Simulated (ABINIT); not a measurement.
# InPt (R-3m) in ABINIT: convergence with pawecutdg

Aim: find how far pawecutdg must go before the results for InPt settle, at PBE. This setting moves, with any that are tied to it; all else stays.

All numbers are computed with ABINIT 10.8.3 (patched build); they aren't measurements. Logs are shortened: lines on timing, memory, paths and dates and some standing lists are left out, and cuts for length are marked. The log counts tension as positive stress, the text compression.

## 1. The structure

It takes space group R-3m (No. 166, trigonal). Conventional cell: a = 3.165 Å, b = 3.165 Å, c = 12.986 Å, α = 90.00°, β = 90.00°, γ = 120.00°. Pt (site symmetry -3m) has 6 In at 2.83 Å and 6 Pt at 3.16 Å as nearest neighbours. In (site symmetry -3m) has 6 Pt at 2.83 Å and 6 In at 3.16 Å as nearest neighbours.

The cell comes from a database or a generator and needn't be the stable form of this composition.

## 2. With pawecutdg 22.7

run.abi reads:

```
pp_dirpath "./"
pseudos "Pt.GGA_PBE-JTH.xml, In.GGA_PBE-JTH_sp.xml"

acell 8.8788799438 8.8788799438 8.8788799438
rprim
     0.3367974354     0.1944500900     0.9212798978
    -0.3367974354     0.1944500900     0.9212798978
     0.0000000000    -0.3889001800     0.9212798978
ntypat 2
znucl 78 49
natom 2
typat 1 2
xred
     0.0000000000     0.0000000000     0.0000000000
     0.5000000000     0.5000000000     0.5000000000

ecut 22.0
pawecutdg 22.7
pawxcdev 0

kptopt 1
ngkpt 10 10 10
nshiftk 1
shiftk 0.0 0.0 0.0

ixc 11

nband 11
occopt 3
tsmear 0.00183747

nstep 100
tolvrs 1.0e-9

iomode 3
prtwf 0
prtden 0
prteig 0
prtebands 0
enunit 1
```

Potentials or basis: JTH PAW PBE v2.0 sp.

The run is started by

```bash
> abinit run.abi > log 2>&1
```

It took 92 s on 1 thread of Arm Neoverse V2, shared host; peak memory 0.18 GiB.

The run converged. Its results:

* Free energy: -792.1152 eV
* Pressure: 1.0 GPa
* Band gap on the k mesh: none (metal or under the smearing width)

## 3. With pawecutdg 26.4

run.abi, as its differences from that of step 2:

```diff
@@ -17,3 +17,3 @@
 ecut 22.0
-pawecutdg 22.7
+pawecutdg 26.4
 pawxcdev 0
```

Potentials or basis: JTH PAW PBE v2.0 sp.

The run is started by

```bash
> abinit run.abi > log 2>&1
```

Wall time 92 s (1 thread of Arm Neoverse V2, shared host); peak memory 0.19 GiB.

It converged, with:

- Free energy: -792.1152 eV
- Pressure: 1.0 GPa
- Band gap on the k mesh: none (metal or under the smearing width)

## 4. With pawecutdg 33

run.abi, as its differences from that of step 3:

```diff
@@ -17,3 +17,3 @@
 ecut 22.0
-pawecutdg 26.4
+pawecutdg 33.0
 pawxcdev 0
```

The run is started by

```bash
> abinit run.abi > log 2>&1
```

It took 98 s on 1 thread of Arm Neoverse V2, shared host; peak memory 0.19 GiB.

It converged, with:

- Free energy: -792.1152 eV
- Pressure: 1.0 GPa
- Band gap on the k mesh: none (metal or under the smearing width)

## 5. With pawecutdg 39.6

run.abi, as its differences from that of step 4:

```diff
@@ -17,3 +17,3 @@
 ecut 22.0
-pawecutdg 33.0
+pawecutdg 39.6
 pawxcdev 0
```

The run is started by

```bash
> abinit run.abi > log 2>&1
```

Wall time 95 s (1 thread of Arm Neoverse V2, shared host); peak memory 0.22 GiB.

The run converged. Its results:

```
Free energy            : -792.1152 eV
Pressure               : 1.0 GPa
Band gap on the k mesh : none (metal or under the smearing width)
```

## 6. With pawecutdg 48.4

run.abi, as its differences from that of step 5:

```diff
@@ -17,3 +17,3 @@
 ecut 22.0
-pawecutdg 39.6
+pawecutdg 48.4
 pawxcdev 0
```

Potentials or basis: JTH PAW PBE v2.0 sp.

The run is started by

```bash
> abinit run.abi > log 2>&1
```

Wall time 97 s (1 thread of Arm Neoverse V2, shared host); peak memory 0.25 GiB.

Results (log left out):

- Free energy: -792.1152 eV
- Pressure: 1.0 GPa
- Band gap on the k mesh: none (metal or under the smearing width)

## 7. With pawecutdg 59.4

run.abi, as its differences from that of step 6:

```diff
@@ -17,3 +17,3 @@
 ecut 22.0
-pawecutdg 48.4
+pawecutdg 59.4
 pawxcdev 0
```

The run is started by

```bash
> abinit run.abi > log 2>&1
```

It took 98 s on 1 thread of Arm Neoverse V2, shared host; peak memory 0.28 GiB.

Results (log left out):

- Free energy: -792.1152 eV
- Pressure: 1.0 GPa
- Band gap on the k mesh: none (metal or under the smearing width)

## 8. With pawecutdg 72.6

run.abi, as its differences from that of step 7:

```diff
@@ -17,3 +17,3 @@
 ecut 22.0
-pawecutdg 59.4
+pawecutdg 72.6
 pawxcdev 0
```

Potentials or basis: JTH PAW PBE v2.0 sp.

The run is started by

```bash
> abinit run.abi > log 2>&1
```

run.abo:

```text
.Version 10.8.3 of ABINIT
 Symmetries : space group R-3 m (#166); Bravais hR (rhombohedral)
================================================================================
 Values of the parameters that define the memory need of the present run
     intxc =       0    ionmov =       0      iscf =      17    lmnmax =      18
     lnmax =       6     mgfft =      40  mpssoang =       3    mqgrid =    3001
     natom =       2  nloc_mem =       2    nspden =       1   nspinor =       1
    nsppol =       1      nsym =      12    n1xccc =       1    ntypat =       2
    occopt =       3   xclevel =       2
       mpw =        1265          nfft =       64000          nkpt =         116
 PAW method is used; the additional fine FFT grid is defined by:
   mgfftf=        72    nfftf =    373248
================================================================================
================================================================================

--------------------------------------------------------------------------------
------------- Echo of variables that govern the present computation ------------
--------------------------------------------------------------------------------
 -outvars: echo values of preprocessed input variables --------
            acell      8.8788799438E+00  8.8788799438E+00  8.8788799438E+00 Bohr
              amu      1.95080000E+02  1.14820000E+02
             ecut      2.20000000E+01 Hartree
           enunit           1
                       outvar_i_n : Printing only first  50 k-points.
              ixc          11
                       outvar_i_n : Printing only first  50 k-points.
         kptrlatt       10    0    0      0   10    0      0    0   10
          kptrlen      5.98076799E+01
            natom           2
            nband          11
            ngfft          40      40      40
          ngfftdg          72      72      72
             nkpt         116
            nstep         100
             nsym          12
           ntypat           2
                       prtocc : prtvol=0, do not print more k-points.
           occopt           3
        pawecutdg      7.26000000E+01 Hartree
         pawxcdev           0
           prtden           0
        prtebands           0
           prteig           0
            prtwf           0
            rprim      3.3679743540E-01  1.9445009000E-01  9.2127989780E-01
                      -3.3679743540E-01  1.9445009000E-01  9.2127989780E-01
                       0.0000000000E+00 -3.8890018000E-01  9.2127989780E-01
          spgroup         166
           tolvrs      1.00000000E-09
           tsmear      1.83747000E-03 Hartree
            typat      1  2
           useylm           1
                       outvars : Printing only first  50 k-points.
           xangst      0.0000000000E+00  0.0000000000E+00  0.0000000000E+00
                       0.0000000000E+00  0.0000000000E+00  6.4929516730E+00
            xcart      0.0000000000E+00  0.0000000000E+00  0.0000000000E+00
                       0.0000000000E+00  0.0000000000E+00  1.2269900411E+01
             xred      0.0000000000E+00  0.0000000000E+00  0.0000000000E+00
[... 124 lines left out ...]

================================================================================

 ----iterations are completed or convergence reached----

 Mean square residual over all n,k,spin=   18.448E-08; max=  69.360E-06
 reduced coordinates (array xred) for    2 atoms
       0.000000000000      0.000000000000      0.000000000000
       0.500000000000      0.500000000000      0.500000000000
 rms dE/dt=  0.0000E+00; max dE/dt=  0.0000E+00; dE/dt below (all hartree)
    1       0.000000000000      0.000000000000      0.000000000000
    2       0.000000000000      0.000000000000      0.000000000000

 cartesian coordinates (angstrom) at end:
    1      0.00000000000000     0.00000000000000     0.00000000000000
    2      0.00000000000000     0.00000000000000     6.49295167304183

 cartesian forces (hartree/bohr) at end:
    1     -0.00000000000000    -0.00000000000000    -0.00000000000000
    2     -0.00000000000000    -0.00000000000000    -0.00000000000000
 frms,max,avg= 0.0000000E+00 0.0000000E+00   0.000E+00  0.000E+00  0.000E+00 h/b

 cartesian forces (eV/Angstrom) at end:
    1     -0.00000000000000    -0.00000000000000    -0.00000000000000
    2     -0.00000000000000    -0.00000000000000    -0.00000000000000
 frms,max,avg= 0.0000000E+00 0.0000000E+00   0.000E+00  0.000E+00  0.000E+00 e/A
 length scales=  8.878879943800  8.878879943800  8.878879943800 bohr
              =  4.698500921415  4.698500921415  4.698500921415 angstroms
 Fermi (or HOMO) energy (eV) =   4.31175   Average Vxc (eV)= -11.33160
 Eigenvalues (   eV  ) for nkpt= 116  k points:
 kpt#   1, nband= 11, wtk=  0.00100, kpt=  0.0000  0.0000  0.0000 (reduced coord)
  -6.15436   -0.31681    1.49045    1.49045    2.29383    2.29383    3.06196    7.31151
  14.90909   14.90909   16.35617
 prteigrs : prtvol=0 or 1, do not print more k-points.

--- !EnergyTerms
iteration_state     : {dtset: 1, }
comment             : Components of total free energy in Hartree
kinetic             :  8.61079487434325E+00
hartree             :  5.76253569924383E+00
xc                  : -6.56646906561226E+00
Ewald energy        : -2.76800124366969E+01
psp_core            :  3.08227035712636E+00
local_psp           : -1.79017255972686E+01
PAW spherical_terms :  5.58318322568707E+00
internal            : -2.91094229431773E+01
'-kT*entropy'       : -2.70410537911740E-04
total_energy        : -2.91096933537152E+01
total_energy_eV     : -7.92115109350010E+02
...

--- !EnergyTermsDC
iteration_state     : {dtset: 1, }
comment             : '"Double-counting" decomposition of free energy'
band_energy         :  3.57465397715787E-01
Ewald energy        : -2.76800124366969E+01
psp_core            :  3.08227035712636E+00
xc_dc               : -7.73738462829163E+00
PAW spherical_terms :  2.86823426590907E+00
internal            : -2.91094270442374E+01
'-kT*entropy'       : -2.70410537911740E-04
total_energy_dc     : -2.91096974547753E+01
total_energy_dc_eV  : -7.92115220945540E+02
...

--- !EnergyTermsWithPAWCore
iteration_state     : {dtset: 1, }
comment             : 'Components of total free energy, including PAW core contributions'
Total energy        : -2.42954865039849E+04
Total energy DC     : -2.42954865080859E+04
Total energy (eV)   : -6.61113867293950E+05
Total energy DC (eV): -6.61113867405546E+05
...

 Cartesian components of stress tensor (hartree/bohr^3)
  sigma(1 1)= -1.26541675E-05  sigma(3 2)=  0.00000000E+00
  sigma(2 2)= -1.26541687E-05  sigma(3 1)=  0.00000000E+00
  sigma(3 3)= -7.66402635E-05  sigma(2 1)=  0.00000000E+00

-Cartesian components of stress tensor (GPa)         [Pressure=  9.9981E-01 GPa]
- sigma(1 1)= -3.72298462E-01  sigma(3 2)=  0.00000000E+00
- sigma(2 2)= -3.72298497E-01  sigma(3 1)=  0.00000000E+00
- sigma(3 3)= -2.25483440E+00  sigma(2 1)=  0.00000000E+00

== END DATASET(S) ==============================================================
================================================================================

 -outvars: echo values of variables after computation  --------
            acell      8.8788799438E+00  8.8788799438E+00  8.8788799438E+00 Bohr
           etotal     -2.9109697455E+01
            fcart     -0.0000000000E+00 -0.0000000000E+00 -0.0000000000E+00
                      -0.0000000000E+00 -0.0000000000E+00 -0.0000000000E+00
            rprim      3.3679743540E-01  1.9445009000E-01  9.2127989780E-01
                      -3.3679743540E-01  1.9445009000E-01  9.2127989780E-01
                       0.0000000000E+00 -3.8890018000E-01  9.2127989780E-01
           strten     -1.2654167529E-05 -1.2654168708E-05 -7.6640263539E-05
                       0.0000000000E+00  0.0000000000E+00  0.0000000000E+00
           xangst      0.0000000000E+00  0.0000000000E+00  0.0000000000E+00
                       0.0000000000E+00  0.0000000000E+00  6.4929516730E+00
             xred      0.0000000000E+00  0.0000000000E+00  0.0000000000E+00
                       5.0000000000E-01  5.0000000000E-01  5.0000000000E-01
 Calculation completed.
```

Run time: 1.7 min. Hardware: 1 thread of Arm Neoverse V2, shared host; peak memory 0.33 GiB.

Results:

```yaml
Free_energy: -792.1152 eV
Pressure: 1.0 GPa
Band_gap_on_the_k_mesh: none (metal or under the smearing width)
```

## 9. Summary

| pawecutdg | energy less the tightest run, at zero smearing (meV/atom) | SCF cycles | CPU time (s) | peak memory (GiB) |
| --- | --- | --- | --- | --- |
| 22.7 | 0.02 | 14 | 92 | 0.18 |
| 26.4 | -0.01 | 14 | 92 | 0.19 |
| 33 | 0.00 | 15 | 98 | 0.19 |
| 39.6 | 0.01 | 15 | 95 | 0.22 |
| 48.4 | 0.00 | 15 | 97 | 0.25 |
| 59.4 | 0.00 | 15 | 98 | 0.28 |
| 72.6 | 0.00 | 15 | 100 | 0.33 |

Against the tightest run, the energy stays within 1 meV/atom from 22.7 on. The tightest run that finished is the yardstick and may itself not be fully converged.

Caveats: this set keeps more shells in the core, which shifts pressures and gaps; the atomic spheres overlap.
